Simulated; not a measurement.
NbAu2: the effect of target pressure

The system is NbAu2.

```xyz
3
Lattice="4.6100 0.0000 0.0000 -2.3050 3.9924 0.0000 0.0000 0.0000 2.7200" Properties=species:S:1:pos:R:3 pbc="T T T"
Au    2.3050    1.3308    1.3600
Au    0.0000    2.6616    1.3600
Nb    0.0000    0.0000    0.0000
```

Alike in all runs:

| Property | Result |
| --- | --- |
| Program | unnamed code |
| Task | relaxation of cell and atoms |
| Functional | r2SCAN |
| Potentials or basis | built-in PAW |
| Cutoff | 500 eV (not typed: the program's choice for these potentials) |
| k mesh | 7 × 7 × 10 |
| Occupations | fermi-dirac, width 0.05 eV |
| Spin | no spin polarisation |

Each run relaxes the cell or the atoms first.

```tsv
target pressure	relaxed volume (Å³/atom)
0 GPa	17.21
2 GPa	17.04
5 GPa	?
10 GPa	16.44
20 GPa	15.84
30 GPa	15.35
```

Problem. What does the run with target pressure 5 GPa give?

Solution. Relaxed volume 16.80 Å³/atom.

Worked out: In Murnaghan's law V^(-B') rises as a straight line in P. The other rows fit best with B' = 5.0, V0 = 17.21 Å³/atom and B0 = 194 GPa, which gives 16.80 Å³/atom at 5 GPa, against the run's 16.80.

Caveats: the plane-wave basis is chosen anew once the cell has moved, so the energies of steps on either side of that aren't comparable; the PAW data sets come from PBE, with cores solved anew for the run's functional, which leaves a small shift of forces and pressure.

Cost: 6 timed runs behind this (r2SCAN cell relaxation; inputs of 3 atoms) took 22 to 36 s of wall time each (median 27 s), on 2 threads of Arm Neoverse V2. Launch command: `dft run input.yaml --threads 2 --pin off --max-ram 5632MiB --backend cpu --events-out ev --progress --plain --runs-dir out`. The hosts were shared, so the times are rough. The program was a development build.
